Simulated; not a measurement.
# Cd2SeS: energy over volume and cell shape

A grid of calculations on Cd2SeS (P3m1, No. 156; 4 atoms in the cell), to see where the energy is lowest and how it rises around there.

Computed with an electronic-structure code (DFT PBE, scalar-relativistic, plane waves, PAW, unless a step's input says otherwise).

15 further runs of the same task are left out: 15 set aside as unsound or not needed.

### Step 1. The structure to begin with

It takes space group P3m1 (No. 156, trigonal). Conventional cell: a = 4.298 Å, b = 4.298 Å, c = 7.008 Å, α = 90.00°, β = 90.00°, γ = 120.00°. Cd (site symmetry 3m) is surrounded by 1 S at 2.58 Å and 3 Se at 2.66 Å. Cd (site symmetry 3m) is surrounded by 3 S at 2.60 Å and 1 Se at 2.69 Å. Around Se (site symmetry 3m) lie 4 Cd at 2.66 to 2.69 Å. S (site symmetry 3m) has 4 Cd at 2.58 to 2.60 Å as nearest neighbours.

Coordinates:

```
Cd Se S
1.0
     4.29765    0.00000    0.00000
    -2.14883    3.72188    0.00000
     0.00000    0.00000    7.00787
Cd Se S
2 1 1
Direct
  0.00000 0.00000 0.49023
  0.33333 0.66667 0.00964
  0.33333 0.66667 0.62575
  0.00000 0.00000 0.12238
```

Source of the structure: the Materials Project (structure only).

### Step 2. A first look at the start

Input file input.yaml:

```yaml
crystal:
  lattice:
    - [4.2976524075, 0.0, 0.0]
    - [-2.1488262038, 3.7218761616, 0.0]
    - [0.0, 0.0, 7.0078730001]
  atoms:
    - { symbol: Cd, position: [0.0, 0.0, 0.490227] }
    - { symbol: Cd, position: [0.33333333, 0.66666667, 0.009644] }
    - { symbol: Se, position: [0.33333333, 0.66666667, 0.625746] }
    - { symbol: S, position: [0.0, 0.0, 0.122382] }
basis:
  ecutwfc: 420
kpoints:
  mp_grid: { grid: [6, 6, 4] }
hamiltonian:
  xc: pbe
  pseudopotentials: { kind: paw }
scf:
  occupations: { method: gaussian, width: 0.1 }
output:
  forces: true
  stress: true
  eigenvalues: true
```

Command:

```bash
$ dft run input.yaml --threads 1 --pin off --max-ram 2048MiB --backend cpu --events-out ev --progress --plain --runs-dir out
```

Log, cut to the lines that bear on the results:

```text
Warning: RAYON_NUM_THREADS=1 ignored (pool sized by the plan → 1); use --threads N
[...]
Pseudopotentials: kind: paw
Pseudopotential: Cd, paw, valence charge 20, recommended cutoff 420 eV (normal), Cd.paw
Pseudopotential: Se, paw, valence charge 16, recommended cutoff 420 eV (normal), Se.paw
Pseudopotential: S, paw, valence charge 6, recommended cutoff 420 eV (normal), S.paw
Functional definition: PBE
[...]
Crystal: 4 atoms, lattice volume = 112.093 Å³
Basis set: ecut = 420 eV, 2189 PW (Γ), exchange–correlation on 60×60×96 points (8 copies of the dense FFT grid, shifted against one another)
Bands: 38, of which v1, the nominal top of the filled ones, is band 31 counted from 1 (30 counted from 0)
Symmetry: 6 space group operations
Space group: P3m1 (ITA 156), of the structure as read, at distance tolerance 4.8e-5 Å
k-points: 24 of 144 (time reversal used)
[...]
SCF iter   1: F=—  HF=-22882.588473 eV  |F-HF|=—  |Δ(HF+E_count)|=         —  Δρ=7.91e-4  dr2=1.60e-3  ethr=1.77e-3  ⟨swp⟩=6.3  Hψ=3493  notcnv=0  defer=1
[...]
SCF iter   7: F=-22882.589632 eV  HF=-22882.589632 eV  |F-HF|=2.23e-8  |Δ(HF+E_count)|=   2.11e-7  Δρ=3.77e-6  dr2=2.00e-8  ethr=1.61e-10  ⟨swp⟩=6.8  Hψ=3586  notcnv=0
[...]
SCF converged after 7 iterations
Free energy (F): -22882.589632 eV
[...]
E sigma→0 (E₀):  -22882.589632 eV
Fermi energy:    6.865788 eV
[...]
--- Forces (eV/Å), atoms counted from 1 ---
  atom   1  Cd    -0.00000000    -0.00000000    -0.04104959
  atom   2  Cd     0.00000000     0.00000000     0.03074409
  atom   3  Se     0.00000000     0.00000000     0.02105356
  atom   4  S     -0.00000000    -0.00000000    -0.01076358
[...]
--- Stress (GPa, compression-positive) ---
       -0.287361       0.000000      -0.000000
        0.000000      -0.287361      -0.000000
        0.000000      -0.000000      -0.279339
  P = ⅓ Tr σ = -0.2847 GPa (-2.847 kbar)
--- Band table (eV; the first three rows and the last of 24) ---
[...]
```

Wall time 14 s (1 thread of Arm Neoverse N1, shared host); peak memory 0.36 GiB.

Read-out: pressure -0.3 GPa, largest force 0.04 eV/Å, gap on this mesh 0.68 eV. The gap decides the next run's mesh: 9×9×4 points and a smearing of 0.02 eV.

### Step 3. Relaxing cell and atoms

Changes to input.yaml since step 2:

```diff
@@ -13,3 +13,3 @@
 kpoints:
-  mp_grid: { grid: [6, 6, 4] }
+  mp_grid: { grid: [9, 9, 4] }
 hamiltonian:
@@ -18,3 +18,3 @@
 scf:
-  occupations: { method: gaussian, width: 0.1 }
+  occupations: { method: gaussian, width: 0.02 }
 output:
@@ -23 +23,6 @@
   eigenvalues: true
+relax:
+  adjacent_minimum: "off"
+  f_tol: 0.005
+  max_steps: 80
+  cell: { stress_tol: 0.05 }
```

Command:

```bash
$ dft run input.yaml --threads 1 --pin off --max-ram 2048MiB --backend cpu --events-out ev --progress --plain --runs-dir out
```

Log, cut to the lines that bear on the results:

```text
Warning: RAYON_NUM_THREADS=1 ignored (pool sized by the plan → 1); use --threads N
[...]
[... 5 set-up lines as earlier in the session ...]
[...]
Crystal: 4 atoms, lattice volume = 112.093 Å³
Basis set: ecut = 420 eV, 2189 PW (Γ), exchange–correlation on 60×60×96 points (8 copies of the dense FFT grid, shifted against one another)
Bands: 38, of which v1, the nominal top of the filled ones, is band 31 counted from 1 (30 counted from 0)
[... 2 set-up lines as earlier in the session ...]
k-points: 43 of 324 (time reversal used)
[...]
        0.004673      -0.000000       0.000000
       -0.000000       0.004673      -0.000000
        0.000000       0.000000       0.003424
  P = ⅓ Tr σ = 0.0043 GPa (0.043 kbar)
--- Band table (eV; the first three rows and the last of 43) ---
[...]
--- Relaxed structure (3 steps of the walk, 3 accepted, 1 SCFs on fresh bases) ---
  F+E_penalty+E_count = -22882.59372710 eV   max|allowed force component| = 4.162e-3 eV/Å   (the final SCF, on the basis selected at the relaxed cell)
  cell:  # Å, volume = 111.3813 Å³
    - [4.286847886954902, 2.8794899843792318e-11, 2.2888501811009592e-33]
    - [-2.143423943502388, 3.7125191722481894, 5.495952956958431e-33]
    - [3.732263539254227e-33, 1.250308285650166e-32, 6.998511746048752]
  atoms:
    - { symbol: Cd, position: [-1.8503717008154225e-17, -9.251858607474689e-18, 0.4891501312315457] }
    - { symbol: Cd, position: [0.33333333333333337, 0.6666666666666667, 0.010463757643531765] }
    - { symbol: Se, position: [0.33333333333333337, 0.6666666666666667, 0.6263678731166026] }
    - { symbol: S, position: [-1.8503717008154225e-17, -9.251858607474687e-18, 0.12201723800832016] }
```

Run time: 2 min. Hardware: 1 thread of Arm Neoverse N1, shared host; peak memory 0.43 GiB.

The steps of the relaxation:

```csv
step,energy from step 1 (eV/cell),largest force component (eV/Å),pressure (GPa),volume (Å³)
1,0.0000,0.0406,-0.29,112.09
2,-0.0011,0.0177,0.04,111.29
3,-0.0011,0.0042,0.00,111.38
4,-0.0010,0.0042,0.00,111.38
```

Step 1 is the start. Step 4 repeats the geometry before it on a plane-wave basis chosen anew for that cell, so its energy need not be comparable with the rows above.

|  | before | after | change |
| --- | --- | --- | --- |
| a (Å) | 4.298 | 4.287 | -0.3 % |
| b (Å) | 4.298 | 4.287 | -0.3 % |
| c (Å) | 7.008 | 6.999 | -0.1 % |
| volume (Å³/atom) | 28.02 | 27.85 | -0.6 % |
| shortest distance (Å) | 2.578 | 2.569 | -0.3 % |
| space group (0.01 Å) | P3m1 | P3m1 | same |

Forces and stress were held to the start's 6 operations: a distortion of lower symmetry was not tested.

### Step 4. Reference run

Input file input.yaml:

```yaml
crystal:
  lattice:
    - [4.286847887, 0.0, 0.0]
    - [-2.1434239435, 3.7125191722, 0.0]
    - [0.0, 0.0, 6.998511746]
  atoms:
    - { symbol: Cd, position: [0.0, 0.0, 0.4891501312] }
    - { symbol: Cd, position: [0.3333333333, 0.6666666667, 0.0104637576] }
    - { symbol: Se, position: [0.3333333333, 0.6666666667, 0.6263678731] }
    - { symbol: S, position: [0.0, 0.0, 0.122017238] }
basis:
  ecutwfc: 420
kpoints:
  mp_grid: { grid: [9, 9, 4] }
hamiltonian:
  xc: pbe
  pseudopotentials: { kind: paw }
scf:
  occupations: { method: gaussian, width: 0.05 }
output:
  forces: true
  stress: true
  eigenvalues: true
```

Command:

```bash
$ dft run input.yaml --threads 1 --pin off --max-ram 2048MiB --backend cpu --events-out ev --progress --plain --runs-dir out
```

Log, cut to the lines that bear on the results:

```text
Warning: RAYON_NUM_THREADS=1 ignored (pool sized by the plan → 1); use --threads N
[...]
[... 5 set-up lines as earlier in the session ...]
[...]
Crystal: 4 atoms, lattice volume = 111.381 Å³
Basis set: ecut = 420 eV, 2177 PW (Γ), exchange–correlation on 60×60×96 points (8 copies of the dense FFT grid, shifted against one another)
Bands: 38, of which v1, the nominal top of the filled ones, is band 31 counted from 1 (30 counted from 0)
[... 2 set-up lines as earlier in the session ...]
k-points: 43 of 324 (time reversal used)
[...]
SCF iter   1: F=—  HF=-22882.592596 eV  |F-HF|=—  |Δ(HF+E_count)|=         —  Δρ=8.33e-4  dr2=1.74e-3  ethr=1.77e-3  ⟨swp⟩=6.6  Hψ=6329  notcnv=0  defer=9
[...]
SCF iter   7: F=-22882.593727 eV  HF=-22882.593727 eV  |F-HF|=2.29e-8  |Δ(HF+E_count)|=   2.22e-7  Δρ=3.90e-6  dr2=2.12e-8  ethr=1.61e-10  ⟨swp⟩=6.8  Hψ=6486  notcnv=0
[...]
SCF converged after 7 iterations
Free energy (F): -22882.593727 eV
[...]
E sigma→0 (E₀):  -22882.593727 eV
Fermi energy:    6.957082 eV
[...]
--- Forces (eV/Å), atoms counted from 1 ---
  atom   1  Cd     0.00000000    -0.00000000     0.00027779
  atom   2  Cd     0.00000000     0.00000000    -0.00234628
  atom   3  Se     0.00000000     0.00000000     0.00418151
  atom   4  S      0.00000000    -0.00000000    -0.00212985
[...]
--- Stress (GPa, compression-positive) ---
        0.004555       0.000000      -0.000000
        0.000000       0.004555      -0.000000
       -0.000000       0.000000       0.003323
  P = ⅓ Tr σ = 0.0041 GPa (0.041 kbar)
--- Band table (eV; the first three rows and the last of 43) ---
[...]
```

Run time: 28 s. Hardware: 1 thread of Arm Neoverse N1, shared host; peak memory 0.41 GiB.

### Step 5. Setting up the map

The energy is mapped over volume and the cell's shape.

- volume per atom: 7 values from 23.39 to 32.30 Å³
- c/a of the conventional cell: 7 values from 1.507 to 1.769

Nothing else is relaxed (fractional coordinates fixed). Energies count from the relaxed crystal. Points are written as (first, second).

Of the runs on the grid, 8 are shown in the steps below; the others differ only in the two coordinates.

### Step 6. The run at (32.30 Å³, 1.769)

Changes to input.yaml since step 4:

```diff
@@ -2,5 +2,5 @@
   lattice:
-    - [4.286847887, 0.0, 0.0]
-    - [-2.1434239435, 3.7125191722, 0.0]
-    - [0.0, 0.0, 6.998511746]
+    - [4.3855311416, 0.0, 0.0]
+    - [-2.1927655708, 3.7979813777, 0.0]
+    - [0.0, 0.0, 7.7571274833]
   atoms:
```

Command:

```bash
$ dft run input.yaml --threads 1 --pin off --max-ram 2048MiB --backend cpu --events-out ev --progress --plain --runs-dir out
```

Log, cut to the lines that bear on the results:

```text
Warning: RAYON_NUM_THREADS=1 ignored (pool sized by the plan → 1); use --threads N
[...]
[... 5 set-up lines as earlier in the session ...]
[...]
Crystal: 4 atoms, lattice volume = 129.204 Å³
Basis set: ecut = 420 eV, 2539 PW (Γ), exchange–correlation on 60×60×108 points (8 copies of the dense FFT grid, shifted against one another)
Bands: 38, of which v1, the nominal top of the filled ones, is band 31 counted from 1 (30 counted from 0)
[... 1 set-up line as earlier in the session ...]
Space group: P3m1 (ITA 156), of the structure as read, at distance tolerance 5.1e-5 Å
k-points: 43 of 324 (time reversal used)
[...]
SCF iter   1: F=—  HF=-22882.198283 eV  |F-HF|=—  |Δ(HF+E_count)|=         —  Δρ=1.01e-3  dr2=2.60e-3  ethr=1.77e-3  ⟨swp⟩=6.2  Hψ=6250  notcnv=0  defer=13
[...]
SCF iter   7: F=-22882.199014 eV  HF=-22882.199014 eV  |F-HF|=2.00e-8  |Δ(HF+E_count)|=   2.90e-7  Δρ=4.37e-6  dr2=3.09e-8  ethr=1.61e-10  ⟨swp⟩=7.3  Hψ=6385  notcnv=0
[...]
SCF converged after 7 iterations
Free energy (F): -22882.199014 eV
[...]
E sigma→0 (E₀):  -22882.199014 eV
Entropy (-TS):   -0.000000 eV (-0.000 meV/atom)
Fermi energy:    5.055733 eV
[...]
--- Forces (eV/Å), atoms counted from 1 ---
  atom   1  Cd     0.00000000    -0.00000000     0.01554153
  atom   2  Cd    -0.00000000     0.00000000    -0.02207423
  atom   3  Se     0.00000000     0.00000000    -0.07320535
  atom   4  S      0.00000000    -0.00000000     0.07975356
[...]
--- Stress (GPa, compression-positive) ---
       -3.808236       0.000000      -0.000000
        0.000000      -3.808236      -0.000000
       -0.000000      -0.000000      -6.759229
  P = ⅓ Tr σ = -4.7919 GPa (-47.919 kbar)
--- Band table (eV; the first three rows and the last of 43) ---
[...]
```

It took 32 s on 1 thread of Arm Neoverse N1, shared host; peak memory 0.43 GiB.

Energy on the map's scale: 99 meV/atom.

### Step 7. Grid point (32.30 Å³, 1.548)

Changes to input.yaml since step 6:

```diff
@@ -2,5 +2,5 @@
   lattice:
-    - [4.3855311416, 0.0, 0.0]
-    - [-2.1927655708, 3.7979813777, 0.0]
-    - [0.0, 0.0, 7.7571274833]
+    - [4.5852413697, 0.0, 0.0]
+    - [-2.2926206849, 3.9709355087, 0.0]
+    - [0.0, 0.0, 7.0961195438]
   atoms:
```

Command:

```bash
$ dft run input.yaml --threads 1 --pin off --max-ram 2048MiB --backend cpu --events-out ev --progress --plain --runs-dir out
```

Log, cut to the lines that bear on the results:

```text
Warning: RAYON_NUM_THREADS=1 ignored (pool sized by the plan → 1); use --threads N
[...]
[... 5 set-up lines as earlier in the session ...]
[...]
Crystal: 4 atoms, lattice volume = 129.204 Å³
Basis set: ecut = 420 eV, 2525 PW (Γ), exchange–correlation on 64×64×96 points (8 copies of the dense FFT grid, shifted against one another)
Bands: 38, of which v1, the nominal top of the filled ones, is band 31 counted from 1 (30 counted from 0)
[... 2 set-up lines as earlier in the session ...]
k-points: 43 of 324 (time reversal used)
[...]
SCF iter   1: F=—  HF=-22882.232411 eV  |F-HF|=—  |Δ(HF+E_count)|=         —  Δρ=1.06e-3  dr2=3.26e-3  ethr=1.77e-3  ⟨swp⟩=6.6  Hψ=6331  notcnv=0  defer=19
[...]
SCF iter   7: F=-22882.233046 eV  HF=-22882.233046 eV  |F-HF|=2.08e-8  |Δ(HF+E_count)|=   4.08e-7  Δρ=5.23e-6  dr2=3.96e-8  ethr=1.61e-10  ⟨swp⟩=7.6  Hψ=6524  notcnv=0
[...]
SCF converged after 7 iterations
Free energy (F): -22882.233046 eV
[...]
E sigma→0 (E₀):  -22882.233046 eV
Fermi energy:    4.956135 eV
[...]
--- Forces (eV/Å), atoms counted from 1 ---
  atom   1  Cd     0.00000000     0.00000000     0.17793251
  atom   2  Cd     0.00000000    -0.00000000     0.08093804
  atom   3  Se    -0.00000000    -0.00000000    -0.21013225
  atom   4  S      0.00000000     0.00000000    -0.04874622
[...]
--- Stress (GPa, compression-positive) ---
       -5.760391       0.000000      -0.000000
        0.000000      -5.760391      -0.000000
       -0.000000      -0.000000      -3.311792
  P = ⅓ Tr σ = -4.9442 GPa (-49.442 kbar)
--- Band table (eV; the first three rows and the last of 43) ---
[...]
```

Wall time 34 s (1 thread of Arm Neoverse N1, shared host); peak memory 0.44 GiB.

Energy on the map's scale: 90 meV/atom.

### Step 8. Point (32.30 Å³, 1.633)

Changes to input.yaml since step 7:

```diff
@@ -2,5 +2,5 @@
   lattice:
-    - [4.5852413697, 0.0, 0.0]
-    - [-2.2926206849, 3.9709355087, 0.0]
-    - [0.0, 0.0, 7.0961195438]
+    - [4.5042854128, 0.0, 0.0]
+    - [-2.2521427064, 3.9008255934, 0.0]
+    - [0.0, 0.0, 7.3534903034]
   atoms:
```

Command:

```bash
$ dft run input.yaml --threads 1 --pin off --max-ram 2048MiB --backend cpu --events-out ev --progress --plain --runs-dir out
```

Log, cut to the lines that bear on the results:

```text
[...]
SCF converged after 7 iterations
Free energy (F): -22882.266405 eV
[...]
E sigma→0 (E₀):  -22882.266405 eV
Fermi energy:    4.969527 eV
[...]
--- Forces (eV/Å), atoms counted from 1 ---
  atom   1  Cd     0.00000000    -0.00000000     0.04330011
  atom   2  Cd     0.00000000     0.00000000    -0.02886288
  atom   3  Se     0.00000000     0.00000000    -0.08932931
  atom   4  S      0.00000000    -0.00000000     0.07488114
[...]
--- Stress (GPa, compression-positive) ---
       -5.106667       0.000000      -0.000000
        0.000000      -5.106667       0.000000
       -0.000000       0.000000      -5.145803
  P = ⅓ Tr σ = -5.1197 GPa (-51.197 kbar)
--- Band table (eV; the first three rows and the last of 43) ---
[...]
```

Wall time 32 s (1 thread of Arm Neoverse N1, shared host); peak memory 0.43 GiB.

That is 82 meV/atom from the zero.

### Step 9. Grid point (30.82 Å³, 1.589)

Changes to input.yaml since step 8:

```diff
@@ -2,5 +2,5 @@
   lattice:
-    - [4.5042854128, 0.0, 0.0]
-    - [-2.2521427064, 3.9008255934, 0.0]
-    - [0.0, 0.0, 7.3534903034]
+    - [4.473852871, 0.0, 0.0]
+    - [-2.2369264355, 3.8744702391, 0.0]
+    - [0.0, 0.0, 7.1111891385]
   atoms:
```

Command:

```bash
$ dft run input.yaml --threads 1 --pin off --max-ram 2048MiB --backend cpu --events-out ev --progress --plain --runs-dir out
```

Log, cut to the lines that bear on the results:

```text
Warning: RAYON_NUM_THREADS=1 ignored (pool sized by the plan → 1); use --threads N
[...]
[... 5 set-up lines as earlier in the session ...]
[...]
Crystal: 4 atoms, lattice volume = 123.264 Å³
Basis set: ecut = 420 eV, 2429 PW (Γ), exchange–correlation on 60×60×96 points (8 copies of the dense FFT grid, shifted against one another)
Bands: 38, of which v1, the nominal top of the filled ones, is band 31 counted from 1 (30 counted from 0)
[... 1 set-up line as earlier in the session ...]
Space group: P3m1 (ITA 156), of the structure as read, at distance tolerance 5.0e-5 Å
k-points: 43 of 324 (time reversal used)
[...]
SCF iter   1: F=—  HF=-22882.424569 eV  |F-HF|=—  |Δ(HF+E_count)|=         —  Δρ=1.04e-3  dr2=3.09e-3  ethr=1.77e-3  ⟨swp⟩=6.6  Hψ=6322  notcnv=0  defer=15
[...]
SCF iter   7: F=-22882.425253 eV  HF=-22882.425253 eV  |F-HF|=3.25e-8  |Δ(HF+E_count)|=   3.59e-7  Δρ=4.12e-6  dr2=3.19e-8  ethr=1.61e-10  ⟨swp⟩=7.4  Hψ=6623  notcnv=0
[...]
SCF converged after 7 iterations
Free energy (F): -22882.425253 eV
[...]
E sigma→0 (E₀):  -22882.425253 eV
Fermi energy:    5.551356 eV
[...]
--- Forces (eV/Å), atoms counted from 1 ---
  atom   1  Cd     0.00000000     0.00000000     0.12320098
  atom   2  Cd     0.00000000     0.00000000     0.05202808
  atom   3  Se     0.00000000     0.00000000    -0.14679316
  atom   4  S      0.00000000     0.00000000    -0.02845273
[...]
--- Stress (GPa, compression-positive) ---
       -4.331282       0.000000       0.000000
        0.000000      -4.331282       0.000000
        0.000000       0.000000      -2.884780
  P = ⅓ Tr σ = -3.8491 GPa (-38.491 kbar)
--- Band table (eV; the first three rows and the last of 43) ---
[...]
```

Wall time 32 s (1 thread of Arm Neoverse N1, shared host); peak memory 0.43 GiB.

That is 42 meV/atom from the zero.

### Step 10. Point (27.85 Å³, 1.677)

Changes to input.yaml since step 9:

```diff
@@ -2,5 +2,5 @@
   lattice:
-    - [4.473852871, 0.0, 0.0]
-    - [-2.2369264355, 3.8744702391, 0.0]
-    - [0.0, 0.0, 7.1111891385]
+    - [4.2488055835, 0.0, 0.0]
+    - [-2.1244027917, 3.679573571, 0.0]
+    - [0.0, 0.0, 7.1243972024]
   atoms:
```

Command:

```bash
$ dft run input.yaml --threads 1 --pin off --max-ram 2048MiB --backend cpu --events-out ev --progress --plain --runs-dir out
```

Log, cut to the lines that bear on the results:

```text
[...]
SCF converged after 7 iterations
Free energy (F): -22882.580506 eV
[...]
E sigma→0 (E₀):  -22882.580506 eV
Fermi energy:    6.975663 eV
[...]
--- Forces (eV/Å), atoms counted from 1 ---
  atom   1  Cd     0.00000000    -0.00000000    -0.15469774
  atom   2  Cd     0.00000000     0.00000000    -0.12990087
  atom   3  Se     0.00000000     0.00000000     0.14632680
  atom   4  S      0.00000000     0.00000000     0.13826362
[...]
--- Stress (GPa, compression-positive) ---
        0.757103       0.000000       0.000000
        0.000000       0.757103      -0.000000
        0.000000      -0.000000      -1.344199
  P = ⅓ Tr σ = 0.0567 GPa (0.567 kbar)
--- Band table (eV; the first three rows and the last of 43) ---
[...]
```

Run time: 28 s. Hardware: 1 thread of Arm Neoverse N1, shared host; peak memory 0.41 GiB.

On the map this point reads 3.3 meV/atom.

### Step 11. The run at (26.36 Å³, 1.548)

Changes to input.yaml since step 10:

```diff
@@ -2,5 +2,5 @@
   lattice:
-    - [4.2488055835, 0.0, 0.0]
-    - [-2.1244027917, 3.679573571, 0.0]
-    - [0.0, 0.0, 7.1243972024]
+    - [4.2848801745, 0.0, 0.0]
+    - [-2.1424400872, 3.7108150833, 0.0]
+    - [0.0, 0.0, 6.631280558]
   atoms:
```

Command:

```bash
$ dft run input.yaml --threads 1 --pin off --max-ram 2048MiB --backend cpu --events-out ev --progress --plain --runs-dir out
```

Log, cut to the lines that bear on the results:

```text
Warning: RAYON_NUM_THREADS=1 ignored (pool sized by the plan → 1); use --threads N
[...]
[... 5 set-up lines as earlier in the session ...]
[...]
Crystal: 4 atoms, lattice volume = 105.440 Å³
Basis set: ecut = 420 eV, 2057 PW (Γ), exchange–correlation on 60×60×90 points (8 copies of the dense FFT grid, shifted against one another)
Bands: 38, of which v1, the nominal top of the filled ones, is band 31 counted from 1 (30 counted from 0)
[... 1 set-up line as earlier in the session ...]
Space group: P3m1 (ITA 156), of the structure as read, at distance tolerance 4.7e-5 Å
k-points: 43 of 324 (time reversal used)
[...]
SCF iter   1: F=—  HF=-22882.470304 eV  |F-HF|=—  |Δ(HF+E_count)|=         —  Δρ=7.99e-4  dr2=1.39e-3  ethr=1.77e-3  ⟨swp⟩=6.9  Hψ=6388  notcnv=0  defer=7
[...]
SCF iter   6: F=-22882.471634 eV  HF=-22882.471634 eV  |F-HF|=1.08e-7  |Δ(HF+E_count)|=   9.38e-7  Δρ=8.07e-6  dr2=9.99e-8  ethr=1.61e-10  ⟨swp⟩=5.3  Hψ=7000  notcnv=0
[...]
SCF converged after 6 iterations
Free energy (F): -22882.471634 eV
[...]
E sigma→0 (E₀):  -22882.471634 eV
Fermi energy:    7.750806 eV
[...]
--- Forces (eV/Å), atoms counted from 1 ---
  atom   1  Cd    -0.00000000     0.00000000     0.52986329
  atom   2  Cd     0.00000000    -0.00000000     0.49312351
  atom   3  Se     0.00000000    -0.00000000    -0.46169407
  atom   4  S     -0.00000000     0.00000000    -0.56137461
[...]
--- Stress (GPa, compression-positive) ---
        1.355290       0.000000      -0.000000
        0.000000       1.355290      -0.000000
       -0.000000      -0.000000       7.345701
  P = ⅓ Tr σ = 3.3521 GPa (33.521 kbar)
--- Band table (eV; the first three rows and the last of 43) ---
[...]
```

It took 28 s on 1 thread of Arm Neoverse N1, shared host; peak memory 0.4 GiB.

That is 31 meV/atom from the zero.

[end of part 1 of 2]
